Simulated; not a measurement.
# GeNH2 (quartet): one geometry, many settings at distance Ge1–N2 = 1.931 Å, part 2 of 2

Gaussian basis; the settings change from run to run.

## (9) CCSD(T) on UHF/cc-pVDZ

Contents of in.yaml:

```yaml
crystal:
  periodic: [false, false, false]
  atoms:
    - {symbol: Ge, position_ang: [0.002496, 0.044611, 0.321966]}
    - {symbol: N, position_ang: [-0.074202, -0.171566, -1.595492]}
    - {symbol: H, position_ang: [0.284433, -1.318092, 1.022012]}
    - {symbol: H, position_ang: [0.566824, 0.487213, -2.053874]}
basis:
  gaussian: {orbitals: cc-pVDZ}
magnetization: {spin_polarized: true, initial_magnetization: 3}
correlation: {method: ccsd_t, electrons: outside_noble_gas}
scf: {lower_state_search: off}
```

Command:

```console
> dft run in.yaml --threads 1 --pin off --events-out ev --progress --plain --max-ram 2393MiB
```

The log of the run:

```text
Functional definition: HF
  name "HF"
  cite "Fock, Z. Phys. 61, 126 (1930) doi:10.1007/BF01340294"
  parent pbe
  exchange = exact_x
  correlation = 0
these checks for a lower state are left out or cut short: stability, starts, cluster_reference, orbital_swaps, neighbouring_geometries, increment
551 factors; integrals over basis functions are off by at most 1.1e-3 eV
mean field evaluation 1: about -57981.9318 eV, gradient 1.1e1 eV
mean field evaluation 2: about -57981.9346 eV, gradient 1.1e1 eV
mean field evaluation 4: about -57982.9802 eV, gradient 2.2e0 eV
mean field evaluation 8: about -57983.0556 eV, gradient 2.2e-1 eV
mean field -57983.05989257 eV, -2130.8381487222 hartree, gradient 3.3e-6 eV, S^2 3.782556; 0 other end points of the search recorded, 0 dependent functions left out
15 core orbitals not correlated: weight in the atoms' cores, before any rotation towards them, 0.998 or more for the frozen orbitals, at most 0.002 for the correlated occupied ones
reference -57983.05989257 eV, -2130.8381487222 hartree; 7, 4 occupied and 29, 32 virtual orbitals, 551 factors
second order -5.28701477 eV of doubles, -0.00000000 eV of singles
cycle   1  -5.84515455 eV  change   -5.6e-1 eV  update   6.9e-2
cycle   2  -6.09782232 eV  change   -2.5e-1 eV  update   2.8e-2
cycle   3  -6.14886289 eV  change   -5.1e-2 eV  update   1.5e-2
cycle   4  -6.14913240 eV  change   -2.7e-4 eV  update   6.3e-3
cycle   5  -6.14999662 eV  change   -8.6e-4 eV  update   2.9e-3
cycle   6  -6.15067202 eV  change   -6.8e-4 eV  update   1.5e-3
cycle   7  -6.15072811 eV  change   -5.6e-5 eV  update   9.4e-4
cycle   8  -6.15094626 eV  change   -2.2e-4 eV  update   6.8e-4
cycle   9  -6.15091386 eV  change    3.2e-5 eV  update   4.5e-4
cycle  10  -6.15093424 eV  change   -2.0e-5 eV  update   2.3e-4
cycle  11  -6.15100201 eV  change   -6.8e-5 eV  update   1.1e-4
cycle  12  -6.15098903 eV  change    1.3e-5 eV  update   5.0e-5
cycle  13  -6.15096529 eV  change    2.4e-5 eV  update   2.6e-5
cycle  14  -6.15094947 eV  change    1.6e-5 eV  update   1.2e-5
cycle  15  -6.15095108 eV  change   -1.6e-6 eV  update   5.2e-6
perturbative correction -0.16475520 eV, -0.0060546421 hartree
Total energy: -57989.37559885 eV, -2131.0702466471 hartree
Checks for a lower state left out: stability, starts, cluster_reference, orbital_swaps, neighbouring_geometries, increment
```

It took 1.4 s on 1 thread of Arm Neoverse V1, shared host.

From the report: ⟨S²⟩ of the determinant 3.783 (pure quartet: 3.75); correlation -6.3157 eV; T1 0.021; largest double amplitude 0.03.

## (10) NEVPT2(3,7)/6-31G*

Contents of in.yaml:

```yaml
crystal:
  periodic: [false, false, false]
  atoms:
    - {symbol: Ge, position_ang: [0.002496, 0.044611, 0.321966]}
    - {symbol: N, position_ang: [-0.074202, -0.171566, -1.595492]}
    - {symbol: H, position_ang: [0.284433, -1.318092, 1.022012]}
    - {symbol: H, position_ang: [0.566824, 0.487213, -2.053874]}
basis:
  gaussian: {orbitals: "6-31G*"}
magnetization: {spin_polarized: false, initial_magnetization: 3}
correlation: {method: sc_nevpt2, electrons: outside_noble_gas, active_space: {window: {electrons: 3, orbitals: 7}, states: [{multiplicity: 4, weights: [1, 0.5, 0.5, 1]}], root: 1}}
scf: {lower_state_search: light}
```

Same command.

The log of the run:

```text
Functional definition: HF
  name "HF"
  cite "Fock, Z. Phys. 61, 126 (1930) doi:10.1007/BF01340294"
  parent pbe
  exchange = exact_x
  correlation = 0
915 factors; integrals over basis functions are off by at most 1.4e-7 eV
mean field evaluation 1: about -57974.4750 eV, gradient 1.5e1 eV
mean field evaluation 2: about -57974.4952 eV, gradient 1.5e1 eV
mean field evaluation 4: about -57975.5541 eV, gradient 3.5e0 eV
mean field evaluation 8: about -57975.6270 eV, gradient 4.5e-1 eV
mean field evaluation 16: about -57975.6342 eV, gradient 2.3e-6 eV
mean field -57975.63419062 eV, -2130.5652592091 hartree, gradient 2.3e-6 eV, S^2 3.750000; 3 other end points of the search recorded, 0 dependent functions left out
reference -57975.63419062 eV, -2130.5652592091 hartree; 22, 19 occupied and 32, 35 virtual orbitals, 915 factors
state -57975.56317568 eV, -2130.5626494580 hartree
state -57971.76456664 eV, -2130.4230531507 hartree
state -57969.88532248 eV, -2130.3539922017 hartree
state -57969.00556967 eV, -2130.3216618820 hartree
state -57975.56317568 eV, -2130.5626494580 hartree; corrected -57981.02188364 eV, -2130.7632532754 hartree
state -57971.76456664 eV, -2130.4230531507 hartree; corrected -57977.43653718 eV, -2130.6314942235 hartree
state -57969.88532248 eV, -2130.3539922017 hartree; corrected -57975.46895933 eV, -2130.5591870709 hartree
state -57969.00556967 eV, -2130.3216618820 hartree; corrected -57974.56987274 eV, -2130.5261462482 hartree
Total energy: -57977.43653718 eV, -2130.6314942235 hartree
```

It took 7 s on 1 thread of Arm Neoverse V1, shared host.

From the report: 35 determinants; active occupations (of the averaged states) 1.00, 1.00, 0.33, 0.33, 0.17, 0.17, 0.00.

## (11) All runs side by side

Where basis and cores are those of an earlier UCCSDT(Q)/cc-pVDZ run (-57989.4193 eV), and the state is the same kind, the miss against it is given.

| level | correlated | functions | energy (eV) | from UCCSDT(Q) (meV) | time |
| --- | --- | --- | --- | --- | --- |
| MP2 on ROHF/cc-pVDZ | outside noble gas | 51 | -57988.3553 | 1064.0 | 1.4 s |
| CASSCF(7,5)/6-31G (excited root 2 of an average) |  | 42 | -57969.2792 |  | 1.8 s |
| HF/def2-SVP |  | 56 | -57975.3882 |  | 1.2 s |
| CCSD on UHF/cc-pVDZ | outside noble gas | 51 | -57989.2108 | 208.4 | 4.9 s |
| CCSDT(Q)/B on ROHF/STO-3G (beside a point charge) | outside noble gas | 25 | -57323.4184 |  | 0.72 s |
| BCCD/def2-mTZVP (on PBE0 orbitals) | outside noble gas | 61 | -57990.0385 |  | 10 s |
| CCSD on ROHF/cc-pVDZ | valence | 51 | -57989.6791 |  | 10 s |
| CCSD(T) on UHF/cc-pVDZ | outside noble gas | 51 | -57989.3756 | 43.7 | 1.4 s |
| NEVPT2(3,7)/6-31G* (excited root 1 of an average) | outside noble gas | 54 | -57977.4365 |  | 7 s |

## (12) Results

The summary covers parts 1 to 2.

| quantity | value |
| --- | --- |
| runs | 9 |
| quickest | CCSDT(Q)/B on ROHF/STO-3G (beside a point charge), 0.72 s |
| slowest | BCCD/def2-mTZVP (on PBE0 orbitals), 10 s |

Total energies in different bases, with other cores or another treatment of relativity can't be set against each other. BCCD/def2-mTZVP (on PBE0 orbitals) took 14 times as long as CCSDT(Q)/B on ROHF/STO-3G (beside a point charge); the jobs differ in more than the method. Among the correlated runs with a miss given, it spans +44 to +1064 meV.
